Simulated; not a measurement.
# CaCl2: which structure is lowest

Which of 3 starting structures gives the lowest energy for CaCl2? Each is relaxed alike.

Method: DFT PBE, scalar-relativistic, plane waves, PAW.

1 further run of the same task is left out (it didn't finish).

## Step 1: The starting structure

Symmetry: Pnnm, No. 58, orthorhombic system. The conventional cell has a = 6.240 Å, b = 6.430 Å, c = 4.200 Å, α = 90.00°, β = 90.00°, γ = 90.00°. Ca (site symmetry 2/m) has 6 Cl at 2.70 to 2.77 Å as nearest neighbours. Cl (site symmetry m) has 3 Ca at 2.70 to 2.77 Å as nearest neighbours.

Coordinates:

```
Ca Cl
1.0
     6.24000    0.00000    0.00000
     0.00000    6.43000    0.00000
     0.00000    0.00000    4.20000
Ca Cl
2 4
Direct
  0.00000 0.00000 0.00000
  0.50000 0.50000 0.50000
  0.27500 0.32500 0.00000
  0.72500 0.67500 0.00000
  0.77500 0.17500 0.50000
  0.22500 0.82500 0.50000
```

This is candidate A: structure reported for this formula (Pnnm, No. 58).

## Step 2: Quick check of gap, pressure and forces (candidate A)

input.yaml reads:

```yaml
crystal:
  lattice:
    - [6.24, 0.0, 0.0]
    - [0.0, 6.43, 0.0]
    - [0.0, 0.0, 4.2]
  atoms:
    - { symbol: Ca, position: [0.0, 0.0, 0.0] }
    - { symbol: Ca, position: [0.5, 0.5, 0.5] }
    - { symbol: Cl, position: [0.275, 0.325, 0.0] }
    - { symbol: Cl, position: [0.725, 0.675, 0.0] }
    - { symbol: Cl, position: [0.775, 0.175, 0.5] }
    - { symbol: Cl, position: [0.225, 0.825, 0.5] }
basis:
  ecutwfc: 420
kpoints:
  mp_grid: { grid: [4, 4, 4] }
hamiltonian:
  xc: pbe
scf:
  occupations: { method: gaussian, width: 0.1 }
  lower_state_search: "off"
output:
  forces: true
  stress: true
  eigenvalues: true
```

Run with:

```
$ dft run input.yaml --threads 1 --pin off --max-ram 2560MiB --backend cpu --events-out ev --progress --plain --runs-dir out
```

The log of the run, cut to the lines that bear on the results:

```text
Warning: RAYON_NUM_THREADS=1 ignored (pool sized by the plan → 1); use --threads N
[...]
Pseudopotentials: kind: paw
Pseudopotential: Ca, paw, valence charge 10, recommended cutoff 420 eV (normal), Ca.paw
Pseudopotential: Cl, paw, valence charge 7, recommended cutoff 420 eV (normal), Cl.paw
Functional definition: PBE
[...]
Crystal: 6 atoms, lattice volume = 168.517 Å³
Basis set: ecut = 420 eV, 3295 PW (Γ), exchange–correlation on 90×90×60 points (8 copies of the dense FFT grid, shifted against one another)
Bands: 30, of which v1, the nominal top of the filled ones, is band 24 counted from 1 (23 counted from 0)
Symmetry: 8 space group operations
Space group: Pnnm (ITA 58), of the structure as read, at distance tolerance 5.5e-5 Å
[...]
SCF converged after 7 iterations
Free energy (F): -7966.166715 eV
[...]
E sigma→0 (E₀):  -7966.166715 eV
Fermi energy:    4.409775 eV
[...]
--- Forces (eV/Å), atoms counted from 1 ---
  atom   1  Ca     0.00000000     0.00000000     0.00000000
  atom   2  Ca     0.00000000     0.00000000     0.00000000
  atom   3  Cl     0.11371578     0.12412634     0.00000000
  atom   4  Cl    -0.11371578    -0.12412634     0.00000000
  atom   5  Cl     0.11371578    -0.12412634     0.00000000
  atom   6  Cl    -0.11371578     0.12412634     0.00000000
[...]
--- Stress (GPa, compression-positive) ---
        0.962049       0.000000       0.000000
        0.000000       1.263881       0.000000
        0.000000       0.000000       0.262000
  P = ⅓ Tr σ = 0.8293 GPa (8.293 kbar)
--- Band table (eV; the first three rows and the last of 27) ---
[...]
```

Wall time 16 s (1 thread of Arm Neoverse N1, shared host); peak memory 0.41 GiB.

The probe gives pressure 0.8 GPa, largest force 0.17 eV/Å, gap on this mesh 5.40 eV. The gap decides the next run's mesh: 4×4×6 points and a smearing of 0.02 eV.

## Step 3: Relaxing cell and atoms (candidate A)

Edit input.yaml of step 2 so:

```diff
@@ -15,3 +15,3 @@
 kpoints:
-  mp_grid: { grid: [4, 4, 4] }
+  mp_grid: { grid: [4, 4, 6] }
 hamiltonian:
@@ -19,4 +19,3 @@
 scf:
-  occupations: { method: gaussian, width: 0.1 }
-  lower_state_search: "off"
+  occupations: { method: gaussian, width: 0.02 }
 output:
@@ -25 +24,6 @@
   eigenvalues: true
+relax:
+  adjacent_minimum: "off"
+  f_tol: 0.01
+  max_steps: 80
+  cell: { stress_tol: 0.05 }
```

Run with:

```
$ dft run input.yaml --threads 1 --pin off --max-ram 2560MiB --backend cpu --events-out ev --progress --plain --runs-dir out
```

The log of the run:

```text
Warning: RAYON_NUM_THREADS=1 ignored (pool sized by the plan → 1); use --threads N
Engine: dft, aarch64-unknown-linux-gnu
[... 4 set-up lines as earlier in the session ...]
  parameter kappa = 0.804
  parameter beta = 0.06672455060314922
  exchange = pbe_x(kappa = kappa, mu = beta*pi^2/3)
  correlation = pbe_c(beta = beta)
Crystal: 6 atoms, lattice volume = 168.517 Å³
Basis set: ecut = 420 eV, 3295 PW (Γ), exchange–correlation on 90×90×60 points (8 copies of the dense FFT grid, shifted against one another)
Bands: 30, of which v1, the nominal top of the filled ones, is band 24 counted from 1 (23 counted from 0)
[... 2 set-up lines as earlier in the session ...]
k-points: 36 of 96
Non-local potential: Ca, projectors of the file, l = 0: 3, l = 1: 2, l = 2: 2
Non-local potential: Cl, projectors of the file, l = 0: 2, l = 1: 2, l = 2: 2
PAW form: soft (Blöchl's): semilocal exchange-correlation on the pseudo side does not see the compensation charge
PAW one-centre angular grid: Ca, 110 points (default); XC on 64 Gauss nodes
PAW one-centre angular grid: Cl, 110 points (default); XC on 64 Gauss nodes
Initial density: superposition of atomic densities (neutral atoms: chi_scale 0, normalization atom), corrected by the library's trained network
Initial wavefunctions: pseudopotential atomic-orbital guess
Functional: x = pbe(κ = 0.804, μ = 0.2195149727645171), c = pbe(β = 0.06672455060314922)
SCF iter   1: F=—  HF=-7966.165253 eV  |F-HF|=—  |Δ(HF+E_count)|=         —  Δρ=5.38e-4  dr2=3.09e-4  ethr=1.77e-3  ⟨swp⟩=10.9  Hψ=6460  notcnv=0
preconditioner: auto → Resta (q_TF=auto, 2.213 Å⁻¹)  ε∞=2.7  [insulator: Δε(μ)=5.385 eV  Ē_g=14.617 eV  σ=0.020 eV  W_gap=1.00  n_scr=34 (ndim 8)  ℏωp=19.0 eV  f_vac=0.075  D(μ)=0.00/eV (n_scr^D=0)  ε∞_Penn≈2.7]
SCF iter   2: F=—  HF=-7966.166996 eV  |F-HF|=—  |Δ(HF+E_count)|=   1.74e-3  Δρ=3.61e-4  dr2=2.93e-4  ethr=6.44e-7  ⟨swp⟩=3.3  Hψ=2884  notcnv=0  defer=38
SCF iter   3: F=—  HF=-7966.167025 eV  |F-HF|=—  |Δ(HF+E_count)|=   2.93e-5  Δρ=1.45e-4  dr2=2.90e-5  ethr=6.09e-7  ⟨swp⟩=2.1  Hψ=1597  notcnv=0  defer=38
SCF iter   4: F=—  HF=-7966.167065 eV  |F-HF|=—  |Δ(HF+E_count)|=   3.97e-5  Δρ=4.55e-5  dr2=3.40e-6  ethr=6.05e-8  ⟨swp⟩=2.6  Hψ=1723  notcnv=0  defer=38
SCF iter   5: F=—  HF=-7966.167070 eV  |F-HF|=—  |Δ(HF+E_count)|=   4.94e-6  Δρ=2.22e-5  dr2=1.32e-6  ethr=7.09e-9  ⟨swp⟩=2.0  Hψ=1445  notcnv=0  defer=38
SCF iter   6: F=—  HF=-7966.167070 eV  |F-HF|=—  |Δ(HF+E_count)|=   1.64e-7  Δρ=9.32e-6  dr2=2.80e-7  ethr=2.76e-9  ⟨swp⟩=2.1  Hψ=1294  notcnv=0  defer=38
SCF iter   7: F=-7966.167070 eV  HF=-7966.167070 eV  |F-HF|=2.94e-8  |Δ(HF+E_count)|=   7.84e-8  Δρ=3.39e-6  dr2=3.77e-8  ethr=2.08e-10  ⟨swp⟩=8.8  Hψ=4560  notcnv=0
SCF 1 converged in 7 iterations: F = -7966.167070 eV  dr2 = 3.77e-8
relax step   1: F+E_penalty+E_count = -7966.16706960 eV  Δ(F+E_penalty+E_count) = +0.000e0 eV  max|allowed force component| = 1.242e-1 eV/Å  Δτ_max = 0.0000 Å  P = +0.828 GPa  Ω = 168.517 Å³  (7 SCF iters, dr2 threshold 1.00e-7 eV, accepted)
Crystal: 6 atoms, lattice volume = 173.009 Å³
Basis set: ecut = 420 eV, 3367 PW (Γ), exchange–correlation on 90×90×60 points (8 copies of the dense FFT grid, shifted against one another)
Initial density: handed on by an earlier stage of this run
Initial wavefunctions: those handed on with the density
iter 1 solved again at ethr=1.68e-5 eV; its pass at ethr=3.10e-3 eV (dr2=8.07e-3 eV) is discarded
SCF iter   1: F=—  HF=-7966.194205 eV  |F-HF|=—  |Δ(HF+E_count)|=         —  Δρ=1.55e-3  dr2=8.27e-3  ethr=1.68e-5  ⟨swp⟩=1.5  Hψ=6098  notcnv=0
preconditioner: auto → Resta (q_TF=auto, 2.203 Å⁻¹)  ε∞=2.6  [insulator: Δε(μ)=5.481 eV  Ē_g=14.614 eV  σ=0.020 eV  W_gap=1.00  n_scr=34 (ndim 8)  ℏωp=18.7 eV  f_vac=0.092  D(μ)=0.00/eV (n_scr^D=0)  ε∞_Penn≈2.6]
SCF iter   2: F=—  HF=-7966.191839 eV  |F-HF|=—  |Δ(HF+E_count)|=   2.37e-3  Δρ=8.37e-4  dr2=2.18e-3  ethr=1.68e-5  ⟨swp⟩=3.3  Hψ=1958  notcnv=0
SCF iter   3: F=—  HF=-7966.191285 eV  |F-HF|=—  |Δ(HF+E_count)|=   5.55e-4  Δρ=1.95e-4  dr2=1.11e-4  ethr=4.55e-6  ⟨swp⟩=2.7  Hψ=2030  notcnv=0
SCF iter   4: F=—  HF=-7966.191315 eV  |F-HF|=—  |Δ(HF+E_count)|=   3.02e-5  Δρ=4.35e-5  dr2=4.19e-6  ethr=2.30e-7  ⟨swp⟩=2.6  Hψ=1847  notcnv=0
SCF iter   5: F=-7966.191321 eV  HF=-7966.191321 eV  |F-HF|=5.71e-7  |Δ(HF+E_count)|=   5.89e-6  Δρ=1.18e-5  dr2=2.82e-7  ethr=1.25e-9  ⟨swp⟩=6.9  Hψ=4740  notcnv=0
SCF 2 converged in 5 iterations: F = -7966.191321 eV  dr2 = 2.82e-7
relax step   2: F+E_penalty+E_count = -7966.19132119 eV  Δ(F+E_penalty+E_count) = -2.425e-2 eV  max|allowed force component| = 1.688e-2 eV/Å  Δτ_max = 0.0331 Å  P = +0.024 GPa  Ω = 173.009 Å³  energy of the carried Pulay correction = -9.866e-5 eV  (5 SCF iters, dr2 threshold 6.00e-7 eV, accepted)
Crystal: 6 atoms, lattice volume = 173.645 Å³
Basis set: ecut = 420 eV, 3359 PW (Γ), exchange–correlation on 90×90×60 points (8 copies of the dense FFT grid, shifted against one another)
iter 1 solved again at ethr=1.16e-6 eV; its pass at ethr=3.10e-3 eV (dr2=5.59e-4 eV) is discarded
SCF iter   1: F=—  HF=-7966.193757 eV  |F-HF|=—  |Δ(HF+E_count)|=         —  Δρ=5.15e-4  dr2=5.60e-4  ethr=1.16e-6  ⟨swp⟩=2.1  Hψ=6516  notcnv=0
preconditioner: auto → Resta (q_TF=auto, 2.202 Å⁻¹)  ε∞=2.6  [insulator: Δε(μ)=5.400 eV  Ē_g=14.578 eV  σ=0.020 eV  W_gap=1.00  n_scr=34 (ndim 8)  ℏωp=18.7 eV  f_vac=0.090  D(μ)=0.00/eV (n_scr^D=0)  ε∞_Penn≈2.6]
SCF iter   2: F=—  HF=-7966.193644 eV  |F-HF|=—  |Δ(HF+E_count)|=   1.12e-4  Δρ=2.38e-4  dr2=1.19e-4  ethr=1.16e-6  ⟨swp⟩=2.2  Hψ=1437  notcnv=0
SCF iter   3: F=—  HF=-7966.193647 eV  |F-HF|=—  |Δ(HF+E_count)|=   2.57e-6  Δρ=5.63e-5  dr2=7.33e-6  ethr=2.47e-7  ⟨swp⟩=2.2  Hψ=1615  notcnv=0
SCF iter   4: F=—  HF=-7966.193652 eV  |F-HF|=—  |Δ(HF+E_count)|=   5.22e-6  Δρ=1.12e-5  dr2=2.85e-7  ethr=1.53e-8  ⟨swp⟩=2.3  Hψ=1632  notcnv=0
SCF iter   5: F=-7966.193652 eV  HF=-7966.193652 eV  |F-HF|=1.75e-8  |Δ(HF+E_count)|=   3.12e-7  Δρ=3.65e-6  dr2=2.77e-8  ethr=3.89e-10  ⟨swp⟩=6.3  Hψ=4569  notcnv=0
SCF 3 converged in 5 iterations: F = -7966.193652 eV  dr2 = 2.77e-8
relax step   3: F+E_penalty+E_count = -7966.19365222 eV  Δ(F+E_penalty+E_count) = -2.331e-3 eV  max|allowed force component| = 1.267e-2 eV/Å  Δτ_max = 0.0104 Å  P = -0.041 GPa  Ω = 173.645 Å³  energy of the carried Pulay correction = -1.124e-4 eV  (5 SCF iters, dr2 threshold 1.86e-7 eV, accepted)
[... 10 lines left out ...]
relax step   4: F+E_penalty+E_count = -7966.19451152 eV  Δ(F+E_penalty+E_count) = -8.593e-4 eV  max|allowed force component| = 7.225e-3 eV/Å  Δτ_max = 0.0212 Å  P = -0.006 GPa  Ω = 173.877 Å³  energy of the carried Pulay correction = -1.174e-4 eV  (5 SCF iters, dr2 threshold 6.01e-8 eV, accepted)
[... 12 lines left out ...]
relax step   5: F+E_penalty+E_count = -7966.19490563 eV  Δ(F+E_penalty+E_count) = -3.941e-4 eV  max|allowed force component| = 6.064e-3 eV/Å  Δτ_max = 0.0242 Å  P = +0.004 GPa  Ω = 174.098 Å³  energy of the carried Pulay correction = -1.222e-4 eV  (7 SCF iters, accepted)
[... 13 lines left out ...]
relax step   6: F+E_penalty+E_count = -7966.19528968 eV  Δ(F+E_penalty+E_count) = -3.841e-4 eV  max|allowed force component| = 1.469e-3 eV/Å  Δτ_max = 0.0390 Å  P = -0.008 GPa  Ω = 174.485 Å³  energy of the carried Pulay correction = -1.305e-4 eV  (8 SCF iters, accepted)
[... 10 lines left out ...]
relax step   7: F+E_penalty+E_count = -7966.19545796 eV  Δ(F+E_penalty+E_count) = -1.683e-4 eV  max|allowed force component| = 4.086e-4 eV/Å  Δτ_max = 0.0265 Å  P = -0.013 GPa  Ω = 174.689 Å³  energy of the carried Pulay correction = -1.349e-4 eV  (6 SCF iters, dr2 threshold 6.59e-9 eV, accepted)
[... 13 lines left out ...]
relax step   8: F+E_penalty+E_count = -7966.19561806 eV  Δ(F+E_penalty+E_count) = -1.601e-4 eV  max|allowed force component| = 1.075e-3 eV/Å  Δτ_max = 0.0316 Å  P = -0.002 GPa  Ω = 174.788 Å³  energy of the carried Pulay correction = -1.370e-4 eV  (8 SCF iters, accepted)
Initial wavefunctions: pseudopotential atomic-orbital guess (no wavefunctions were taken with the density)
iter 1 solved again at ethr=5.84e-7 eV; its pass at ethr=3.10e-3 eV (dr2=2.81e-4 eV) is discarded
SCF iter   1: F=—  HF=-7966.195774 eV  |F-HF|=—  |Δ(HF+E_count)|=         —  Δρ=3.03e-5  dr2=1.70e-7  ethr=5.84e-7  ⟨swp⟩=3.2  Hψ=9200  notcnv=0
eigensolver tolerance schedule: the retry pair's looser diagonalisation over-reported the residual by 1645.42 of it (diagonalisation noise at 0.45 of the residual, at the tolerance the schedule requests for it); recorded, not acted on — ethr = c·dr2/N_el stays at c = 1.0e-1
preconditioner: auto → Resta (q_TF=auto, 2.200 Å⁻¹)  ε∞=3.4  [insulator: Δε(μ)=5.333 eV  Ē_g=10.347 eV  σ=0.020 eV  W_gap=1.00  n_scr=38 (ndim 8)  ℏωp=15.9 eV  f_vac=0.098  D(μ)=0.00/eV (n_scr^D=0)  ε∞_Penn≈3.4]
SCF iter   2: F=—  HF=-7966.195782 eV  |F-HF|=—  |Δ(HF+E_count)|=   7.55e-6  Δρ=1.53e-5  dr2=4.21e-8  ethr=3.55e-10  ⟨swp⟩=2.0  Hψ=1940  notcnv=0
SCF iter   3: F=—  HF=-7966.195786 eV  |F-HF|=—  |Δ(HF+E_count)|=   4.11e-6  Δρ=9.67e-7  dr2=6.83e-10  ethr=8.77e-11  ⟨swp⟩=2.0  Hψ=1944  notcnv=0
SCF iter   4: F=-7966.195786 eV  HF=-7966.195786 eV  |F-HF|=4.27e-11  |Δ(HF+E_count)|=   4.31e-9  Δρ=1.88e-7  dr2=1.97e-11  ethr=1.00e-12  ⟨swp⟩=6.0  Hψ=4391  notcnv=0
SCF 9 converged in 4 iterations: F = -7966.195786 eV  dr2 = 1.97e-11
relax step   9: F+E_penalty+E_count = -7966.19578570 eV  Δ(F+E_penalty+E_count) = -1.676e-4 eV  max|allowed force component| = 1.076e-3 eV/Å  Δτ_max = 0.0000 Å  P = -0.000 GPa  Ω = 174.788 Å³  stress off target by 1.57e-2 GPa  SCF on the basis re-selected at this cell (its energy is not comparable with the rows above)  (4 SCF iters)
basis re-selected at this cell: Δ(F+E_penalty+E_count) = -1.676e-4 eV, ΔP = +0.001 GPa vs the last step (what re-selecting the basis moved, of the pressure what is left beyond the Pulay correction that the steps carried, after the strain that the cell walked since its last selection, with what the two solves' SCF thresholds leave and, on support functions, any second-order correction that the steps lacked; it is no measure of the basis error at this ecutwfc). This SCF's stress stands 1.57e-2 GPa from its target on what of the cell is left free (relax.cell.stress_tol is 5.00e-2 GPa) and its largest allowed force component is 1.08e-3 eV/Å (relax.f_tol is 1.00e-2 eV/Å): within both
SCF converged after 4 iterations
Free energy (F): -7966.195786 eV
Harris-Foulkes:  -7966.195786 eV  (|F-HF|=4.27e-11)
Internal energy: -7966.195786 eV  (E = F + TS)
E sigma→0 (E₀):  -7966.195786 eV
Fermi energy:    4.134417 eV
--- Per-component energies (eV) ---
  E_band       = -449.474287
  E_kinetic    = 1200.981289
  E_local      = -2865.657861  (includes V_loc(G=0)·N_el)
  E_nonlocal   = 240.365319
  E_hartree    = 962.180389
  E_xc         = -704.938957
  E_vxc        = -832.857637  (∫ρ·V_xc dr)
  E_paw        = -4354.030845  (= ΣΔE_a)
  E_vpaw       = -116.666563  (= ΣTr[D̂ρ^β])
  E_aug_tail   = 0.000345  (compensation charges beyond the density's cutoff)
  E_ewald      = -2445.095465
  E_smearing   = -0.000000  (= −TS)
  E_closure    = -0.000000  (closes the sum)
  Σ components = -7966.195786   (vs F -7966.195786, Δ=0.00e0)
--- Forces (eV/Å), atoms counted from 1 ---
  atom   1  Ca     0.00000000     0.00000000     0.00000000
  atom   2  Ca     0.00000000     0.00000000     0.00000000
  atom   3  Cl     0.00091635     0.00107553     0.00000000
  atom   4  Cl    -0.00091635    -0.00107553     0.00000000
  atom   5  Cl     0.00091635    -0.00107553     0.00000000
  atom   6  Cl    -0.00091635     0.00107553     0.00000000
  max |Σ_I F_I| component: 0.00e0 eV/Å
--- Stress (GPa, compression-positive) ---
        0.013919       0.000000       0.000000
        0.000000      -0.015746       0.000000
        0.000000       0.000000       0.000581
  P = ⅓ Tr σ = -0.0004 GPa (-0.004 kbar)
--- Band table (eV; the first three rows and the last of 36) ---
  k-point 0: bands = ["-37.0989", "-37.0979", "-18.1526", "-18.1524", "-18.1101", "-18.1099", "-18.0911", "-18.0862", "-11.6087", "-11.2503", "-11.1440", "-11.1433", "-1.2428", "-0.3312", "-0.1810", "0.1338", "0.2095", "0.2582", "0.2612", "0.3011", "0.9763", "1.2169", "1.2257", "1.4680", "6.8009", "6.9472", "7.2900", "7.7060", "7.7236", "7.7449"]
  k-point 1: bands = ["-37.0983", "-37.0974", "-18.1453", "-18.1451", "-18.1114", "-18.1096", "-18.1095", "-18.1075", "-11.5423", "-11.2291", "-11.1590", "-11.1585", "-1.1151", "-0.2979", "-0.0660", "0.0026", "0.0516", "0.1002", "0.3970", "0.4182", "0.6376", "1.1139", "1.1251", "1.3776", "7.0972", "7.4333", "7.5433", "7.5904", "7.6289", "7.6469"]
  k-point 2: bands = ["-37.0969", "-37.0964", "-18.1514", "-18.1494", "-18.1299", "-18.1295", "-18.1096", "-18.1094", "-11.3900", "-11.2058", "-11.1893", "-11.1889", "-0.8027", "-0.2739", "-0.2251", "-0.0393", "0.0018", "0.0239", "0.2526", "0.4493", "0.4547", "0.9131", "0.9163", "1.1031", "7.5706", "7.6264", "7.6531", "7.6815", "7.9836", "8.1278"]
  k-point 35: bands = ["-37.0960", "-37.0960", "-18.1705", "-18.1705", "-18.1203", "-18.1203", "-18.1115", "-18.1115", "-11.2362", "-11.2362", "-11.2198", "-11.2198", "-0.8636", "-0.8636", "-0.3928", "-0.3928", "0.1910", "0.1910", "0.3803", "0.3803", "0.9971", "0.9971", "1.1194", "1.1194", "7.6065", "7.6065", "7.6225", "7.6225", "8.2844", "8.2844"]
--- Relaxed structure (8 steps of the walk, 8 accepted, 1 SCFs on fresh bases) ---
  F+E_penalty+E_count = -7966.19578570 eV   max|allowed force component| = 1.076e-3 eV/Å   (the final SCF, on the basis selected at the relaxed cell)
  cell:  # Å, volume = 174.7881 Å³
    - [6.4192909061976335, 0.0, 0.0]
    - [0.0, 6.491929822772497, 0.0]
    - [0.0, 0.0, 4.194217079162662]
  atoms:
    - { symbol: Ca, position: [1.6216699161107968e-19, 1.798572810758738e-19, 0.0] }
    - { symbol: Ca, position: [0.5, 0.5, 0.5] }
    - { symbol: Cl, position: [0.2969349964046785, 0.31026142254616984, 0.0] }
    - { symbol: Cl, position: [0.7030650035953211, 0.6897385774538303, 0.0] }
    - { symbol: Cl, position: [0.7969349964046787, 0.18973857745383024, 0.5] }
    - { symbol: Cl, position: [0.2030650035953215, 0.8102614225461697, 0.5] }
```

Run time: 2.9 min. Hardware: 1 thread of Arm Neoverse N1, shared host; peak memory 0.45 GiB.

Relaxation path:

```
step  E - E(step 1) (eV/cell)  largest force component (eV/Å)  pressure (GPa)  volume (Å³)
   1                   0.0000                          0.1242            0.83       168.52
   2                  -0.0243                          0.0169            0.02       173.01
   3                  -0.0266                          0.0127           -0.04       173.64
   4                  -0.0274                          0.0072           -0.01       173.88
   5                  -0.0278                          0.0061            0.00       174.10
   6                  -0.0282                          0.0015           -0.01       174.49
   7                  -0.0284                          0.0004           -0.01       174.69
   8                  -0.0285                          0.0011            0.00       174.79
   9                  -0.0287                          0.0011            0.00       174.79
```

Step 1 is the start. Step 9 repeats the geometry before it on a plane-wave basis chosen anew for that cell, so its energy need not be comparable with the rows above.

|  | before | after | change |
| --- | --- | --- | --- |
| a (Å) | 6.240 | 6.419 | +2.9 % |
| b (Å) | 6.430 | 6.492 | +1.0 % |
| c (Å) | 4.200 | 4.194 | -0.1 % |
| volume (Å³/atom) | 28.09 | 29.13 | +3.7 % |
| shortest distance (Å) | 2.704 | 2.759 | +2.0 % |
| space group (0.01 Å) | Pnnm | Pnnm | same |

The run keeps the 8 symmetry operations of the start, so it could not have lowered the symmetry.

## Step 4: Candidate B: structure listed in a database for this formula (Pbcn, No. 60)

The structure is orthorhombic, space group Pbcn (No. 60). The conventional cell has a = 6.305 Å, b = 7.659 Å, c = 6.936 Å, α = 90.00°, β = 90.00°, γ = 90.00°. Ca (site symmetry 2) is surrounded by 6 Cl at 2.74 to 2.77 Å. Around Cl (site symmetry 1) lie 3 Ca at 2.74 to 2.77 Å.

```cif
data_structure
_symmetry_space_group_name_H-M 'P 1'
_symmetry_Int_Tables_number 1
_cell_length_a 6.3045
_cell_length_b 7.6590
_cell_length_c 6.9365
_cell_angle_alpha 90.000
_cell_angle_beta 90.000
_cell_angle_gamma 90.000
_cell_volume 334.94
loop_
_atom_site_label
_atom_site_type_symbol
_atom_site_fract_x
_atom_site_fract_y
_atom_site_fract_z
_atom_site_occupancy
Ca1 Ca 0.00000 0.84675 0.25000 1
Ca2 Ca 0.50000 0.34675 0.25000 1
Ca3 Ca 0.00000 0.15325 0.75000 1
Ca4 Ca 0.50000 0.65325 0.75000 1
Cl1 Cl 0.23700 0.10865 0.42161 1
Cl2 Cl 0.73700 0.39135 0.57839 1
Cl3 Cl 0.76300 0.89135 0.57839 1
Cl4 Cl 0.23700 0.89135 0.92161 1
Cl5 Cl 0.73700 0.60865 0.07839 1
Cl6 Cl 0.26300 0.60865 0.42161 1
Cl7 Cl 0.26300 0.39135 0.92161 1
Cl8 Cl 0.76300 0.10865 0.07839 1
```

(Continued in part 2 of 3.)
